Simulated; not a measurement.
# Al₂Cl₂F₂H₂: one molecule under many settings, part 2 of 2

Gaussian basis; the settings change from run to run. Earlier steps stand in the parts before.

### 7 CAM-B3LYP/aug-cc-pVTZ

This run has density fitting with def2-universal-jkfit, D3(BJ) dispersion, the search for lower states set to full.

Contents of in.yaml:

```yaml
crystal:
  periodic: [false, false, false]
  atoms:
    - {symbol: F, position_ang: [1.586968, -1.891906, 1.142523]}
    - {symbol: Al, position_ang: [1.483238, -0.437974, 0.381598]}
    - {symbol: Cl, position_ang: [0.153203, -0.740450, -1.443983]}
    - {symbol: Al, position_ang: [-1.483038, 0.437724, -0.381962]}
    - {symbol: F, position_ang: [-1.594454, 1.891514, -1.142028]}
    - {symbol: Cl, position_ang: [-0.150471, 0.746139, 1.440848]}
    - {symbol: H, position_ang: [2.724352, 0.449259, 0.055275]}
    - {symbol: H, position_ang: [-2.719808, -0.454305, -0.052271]}
basis:
  gaussian: {orbitals: aug-cc-pVTZ, fitting: {mean_field: def2-universal-jkfit}}
hamiltonian: {xc: {name: CAM-B3LYP}, dispersion: d3bj}
scf: {lower_state_search: full}
output: {forces: true}
```

Run with:

```
$ dft run in.yaml --threads 4 --pin off --events-out ev --progress --plain --max-ram 10444MiB
```

Standard output, shortened:

```text
Functional definition: CAM-B3LYP
  name "CAM-B3LYP"
  cite "Yanai, Tew & Handy, Chem. Phys. Lett. 393, 51 (2004) doi:10.1016/j.cplett.2004.06.011"
  cite "Iikura, Tsuneda, Yanai & Hirao, J. Chem. Phys. 115, 3540 (2001) doi:10.1063/1.1383587"
  cite "Becke, Phys. Rev. A 38, 3098 (1988) doi:10.1103/PhysRevA.38.3098"
  cite "Lee, Yang & Parr, Phys. Rev. B 37, 785 (1988) doi:10.1103/PhysRevB.37.785"
  cite "Vosko, Wilk & Nusair, Can. J. Phys. 58, 1200 (1980) doi:10.1139/p80-159"
[...]
  # Exact exchange under (alpha + beta erf(omega r))/r, Becke's under what is left of 1/r.
[...]
702 factors; integrals over basis functions are off by at most 1.1e0 eV
702 factors; integrals over basis functions are off by at most 6.2e-3 eV
[...]
mean field -43718.14084605 eV, -1606.6120428722 hartree, gradient 1.5e-5 eV, S^2 0.000000; 0 other end points of the search recorded, 0 dependent functions left out
[...]
reference -43718.14101830 eV, -1606.6120492021 hartree; 40, 40 occupied and 298, 298 virtual orbitals, 702 factors
Total energy: -43718.37346322 eV, -1606.6205913956 hartree
Atom 0 at     1.586968    -1.891906     1.142523 Å, force     0.000894    -0.206787     0.105576 eV/Å
Atom 1 at     1.483238    -0.437974     0.381598 Å, force     0.226795     0.260856    -0.108521 eV/Å
Atom 2 at     0.153203    -0.740450    -1.443983 Å, force     0.003953    -0.019844    -0.037797 eV/Å
Atom 3 at    -1.483038     0.437724    -0.381962 Å, force    -0.225274    -0.259199     0.112079 eV/Å
Atom 4 at    -1.594454     1.891514    -1.142028 Å, force    -0.001719     0.205981    -0.107394 eV/Å
Atom 5 at    -0.150471     0.746139     1.440848 Å, force    -0.004222     0.019039     0.037530 eV/Å
Atom 6 at     2.724352     0.449259     0.055275 Å, force    -0.101253    -0.075162     0.027322 eV/Å
Atom 7 at    -2.719808    -0.454305    -0.052271 Å, force     0.100826     0.075117    -0.028795 eV/Å
Dipole moment:     0.001533     0.000207    -0.000927 e Å
```

Run time: 8.5 s. Hardware: 4 threads of Arm Neoverse V2, shared host; peak memory 1.3 GiB.

Largest force 0.362 eV/Å, dipole 0.01 D.

### 8 B2PLYP/x2c-TZVPPall

in.yaml: that of step 7 with these lines changed.

```diff
@@ -12,5 +12,4 @@
 basis:
-  gaussian: {orbitals: aug-cc-pVTZ, fitting: {mean_field: def2-universal-jkfit}}
-hamiltonian: {xc: {name: CAM-B3LYP}, dispersion: d3bj}
-scf: {lower_state_search: full}
+  gaussian: {orbitals: x2c-TZVPPall}
+hamiltonian: {xc: {name: B2PLYP}}
 output: {forces: true}
```

The command is unchanged.

Standard output, shortened:

```text
Functional definition: B2PLYP
  name "B2PLYP"
  cite "Grimme, J. Chem. Phys. 124, 034108 (2006) doi:10.1063/1.2148954"
  cite "Becke, Phys. Rev. A 38, 3098 (1988) doi:10.1103/PhysRevA.38.3098"
  cite "Lee, Yang & Parr, Phys. Rev. B 37, 785 (1988) doi:10.1103/PhysRevB.37.785"
[...]
1560 factors; integrals over basis functions are off by at most 1.5e-3 eV
[...]
mean field -43798.60806122 eV, -1609.5691584871 hartree, gradient 2.5e-6 eV, S^2 0.000000; 0 other end points of the search recorded, 0 dependent functions left out
22 core orbitals not correlated: weight in the atoms' cores, before any rotation towards them, 1.000 or more for the frozen orbitals, at most 0.000 for the correlated occupied ones
reference -43798.60825044 eV, -1609.5691654406 hartree; 18, 18 occupied and 218, 218 virtual orbitals, 1560 factors
second order -34.10273808 eV of doubles, -0.00000000 eV of singles
[...]
Total energy: -43807.81598972 eV, -1609.9075436180 hartree
Relativity: scalar
Atom 0 at     1.586968    -1.891906     1.142523 Å, force     0.019467    -0.077596     0.040887 eV/Å
Atom 1 at     1.483238    -0.437974     0.381598 Å, force     0.235534     0.124108    -0.037063 eV/Å
Atom 2 at     0.153203    -0.740450    -1.443983 Å, force     0.008493    -0.041674    -0.080316 eV/Å
Atom 3 at    -1.483038     0.437724    -0.381962 Å, force    -0.234693    -0.122634     0.040785 eV/Å
Atom 4 at    -1.594454     1.891514    -1.142028 Å, force    -0.019634     0.076712    -0.042740 eV/Å
Atom 5 at    -0.150471     0.746139     1.440848 Å, force    -0.008626     0.041006     0.080000 eV/Å
Atom 6 at     2.724352     0.449259     0.055275 Å, force    -0.124039    -0.094073     0.034666 eV/Å
Atom 7 at    -2.719808    -0.454305    -0.052271 Å, force     0.123498     0.094149    -0.036219 eV/Å
Dipole moment:     0.001459     0.000261    -0.000951 e Å
```

Run time: 16 s. Hardware: 4 threads of Arm Neoverse V2, shared host; peak memory 0.87 GiB.

Largest force 0.269 eV/Å, dipole 0.01 D.

### 9 B97M-V/def2-SVP

Set apart from the defaults: a grid of angular degree 11.

in.yaml: that of step 8 with these lines changed.

```diff
@@ -12,4 +12,4 @@
 basis:
-  gaussian: {orbitals: x2c-TZVPPall}
-hamiltonian: {xc: {name: B2PLYP}}
+  gaussian: {orbitals: def2-SVP, final_grid: {core_spheres: 5, valence_spheres: 4, degree: 11}}
+hamiltonian: {xc: {name: B97M-V}}
 output: {forces: true}
```

The command is unchanged.

Standard output, shortened:

```text
Functional definition: B97M-V
  name "B97M-V"
  cite "Mardirossian & Head-Gordon, J. Chem. Phys. 142, 074111 (2015) doi:10.1063/1.4907719"
  cite "Becke, J. Chem. Phys. 107, 8554 (1997) doi:10.1063/1.475007"
  cite "Vydrov & Van Voorhis, J. Chem. Phys. 133, 244103 (2010) doi:10.1063/1.3521275"
  # Of w^i u^j: cxij and so on, Table III.
[...]
  gx(w, u) = cx00 + cx01*u + cx02*u^2 + (cx10 + cx11*u)*w
  gss(w, u) = css00 + css02*u^2 + css10*w + (css32*w^3 + css42*w^4)*u^2
  gos(w, u) = cos00 + cos01*u + cos03*u^3 + cos10*w + cos32*w^3*u^2
[...]
      + integral(e_c_pw_mod_opposite_spin*gos(b97_w_opposite, b97_u_opposite)) + vv10(b, c)
1188 factors; their error is unknown
[...]
mean field -43686.21829117 eV, -1605.4389106183 hartree, gradient 2.6e-5 eV, S^2 0.000000; 0 other end points of the search recorded, 0 dependent functions left out
[...]
reference -43686.21835384 eV, -1605.4389129214 hartree; 40, 40 occupied and 70, 70 virtual orbitals, 1188 factors
Total energy: -43686.21835384 eV, -1605.4389129214 hartree
Atom 0 at     1.586968    -1.891906     1.142523 Å, force     0.035510    -0.197579     0.104377 eV/Å
Atom 1 at     1.483238    -0.437974     0.381598 Å, force     0.358062     0.151444    -0.038268 eV/Å
Atom 2 at     0.153203    -0.740450    -1.443983 Å, force     0.013401    -0.065522    -0.123591 eV/Å
Atom 3 at    -1.483038     0.437724    -0.381962 Å, force    -0.358623    -0.145994     0.039832 eV/Å
Atom 4 at    -1.594454     1.891514    -1.142028 Å, force    -0.035875     0.197233    -0.106572 eV/Å
Atom 5 at    -0.150471     0.746139     1.440848 Å, force    -0.013030     0.062437     0.124518 eV/Å
Atom 6 at     2.724352     0.449259     0.055275 Å, force    -0.077820    -0.062126     0.023100 eV/Å
Atom 7 at    -2.719808    -0.454305    -0.052271 Å, force     0.078375     0.060107    -0.023397 eV/Å
Dipole moment:     0.001113     0.000324    -0.001052 e Å
```

It took 2.9 s on 4 threads of Arm Neoverse V2, shared host.

Largest force 0.391 eV/Å, dipole 0.01 D.

### 10 BLYP/6-31++G**

Options: a grid of angular degree 11, the search for lower states set to full.

in.yaml: that of step 9 with these lines changed.

```diff
@@ -12,4 +12,5 @@
 basis:
-  gaussian: {orbitals: def2-SVP, final_grid: {core_spheres: 5, valence_spheres: 4, degree: 11}}
-hamiltonian: {xc: {name: B97M-V}}
+  gaussian: {orbitals: "6-31++G**", final_grid: {core_spheres: 5, valence_spheres: 4, degree: 11}}
+hamiltonian: {xc: {name: BLYP}}
+scf: {lower_state_search: full}
 output: {forces: true}
```

Launched as before.

Standard output, shortened:

```text
Functional definition: BLYP
  name "BLYP"
  cite "Becke, Phys. Rev. A 38, 3098 (1988) doi:10.1103/PhysRevA.38.3098"
  cite "Lee, Yang & Parr, Phys. Rev. B 37, 785 (1988) doi:10.1103/PhysRevB.37.785"
[...]
1366 factors; their error is unknown
[...]
mean field -43711.89950166 eV, -1606.3826776963 hartree, gradient 2.2e-5 eV, S^2 0.000000; 0 other end points of the search recorded, 0 dependent functions left out
[...]
reference -43711.89995203 eV, -1606.3826942471 hartree; 40, 40 occupied and 102, 102 virtual orbitals, 1366 factors
Total energy: -43711.89995203 eV, -1606.3826942471 hartree
Atom 0 at     1.586968    -1.891906     1.142523 Å, force     0.118309    -1.030408     0.542655 eV/Å
Atom 1 at     1.483238    -0.437974     0.381598 Å, force     0.423796     0.726311    -0.327996 eV/Å
Atom 2 at     0.153203    -0.740450    -1.443983 Å, force     0.056322    -0.276297    -0.535281 eV/Å
Atom 3 at    -1.483038     0.437724    -0.381962 Å, force    -0.423798    -0.722550     0.329643 eV/Å
Atom 4 at    -1.594454     1.891514    -1.142028 Å, force    -0.118899     1.029045    -0.543551 eV/Å
Atom 5 at    -0.150471     0.746139     1.440848 Å, force    -0.056651     0.275344     0.535041 eV/Å
Atom 6 at     2.724352     0.449259     0.055275 Å, force     0.084969     0.069707    -0.027674 eV/Å
Atom 7 at    -2.719808    -0.454305    -0.052271 Å, force    -0.084048    -0.071153     0.027162 eV/Å
Dipole moment:     0.001422     0.000206    -0.000898 e Å
```

Run time: 0.95 s. Hardware: 4 threads of Arm Neoverse V2, shared host.

Largest force 1.171 eV/Å, dipole 0.01 D.

### 11 All runs side by side

```
                level  charge  multiplicity  geometry  functions  energy (eV)    time
    PBEsol/def2-mTZVP       0             3    scaled        132   -43605.045    12 s
   B2PLYP/aug-cc-pVDZ       0             1   relaxed        172   -43697.322   5.5 s
   r2SCAN/aug-cc-pVTZ       0             1   relaxed        338   -43713.178     9 s
  PBEsol/ANO-RCC-VTZP       0             1    shaken        224   -43718.441   2.7 s
    LC-wPBE/6-31++G**       0             1   relaxed        142   -43698.410   2.3 s
CAM-B3LYP/aug-cc-pVTZ       0             1   relaxed        338   -43718.373   8.5 s
  B2PLYP/x2c-TZVPPall       0             1   relaxed        258   -43807.816    16 s
      B97M-V/def2-SVP       0             1   relaxed        110   -43686.218   2.9 s
       BLYP/6-31++G**       0             1   relaxed        142   -43711.900  0.95 s
```

### 12 What came out

What follows sums up all 2 parts.

| quantity | value |
| --- | --- |
| runs | 9 |
| quickest | BLYP/6-31++G**, 0.95 s |
| slowest | B2PLYP/x2c-TZVPPall, 16 s |
| spread of total energies, same state and geometry | 121.6 eV |
| dipole, same state and geometry | 0.01 to 0.01 D |

In words: Run time spans a factor of 17, from BLYP/6-31++G** to B2PLYP/x2c-TZVPPall. The jobs differ in tasks and options as well as level. The totals spread over 122 eV; they can't be compared across methods or bases. Some of these runs are scalar-relativistic and others not, which shifts the totals of all-electron atoms past neon by eV; core potentials, where a basis has them, take the core out of the total altogether. At the PBE0-D4/def2-TZVP geometry and in the same state, runs without warnings or point charges leave forces up to 1.17 eV/Å (BLYP/6-31++G**), against 14.2 eV/Å where the atoms were moved.
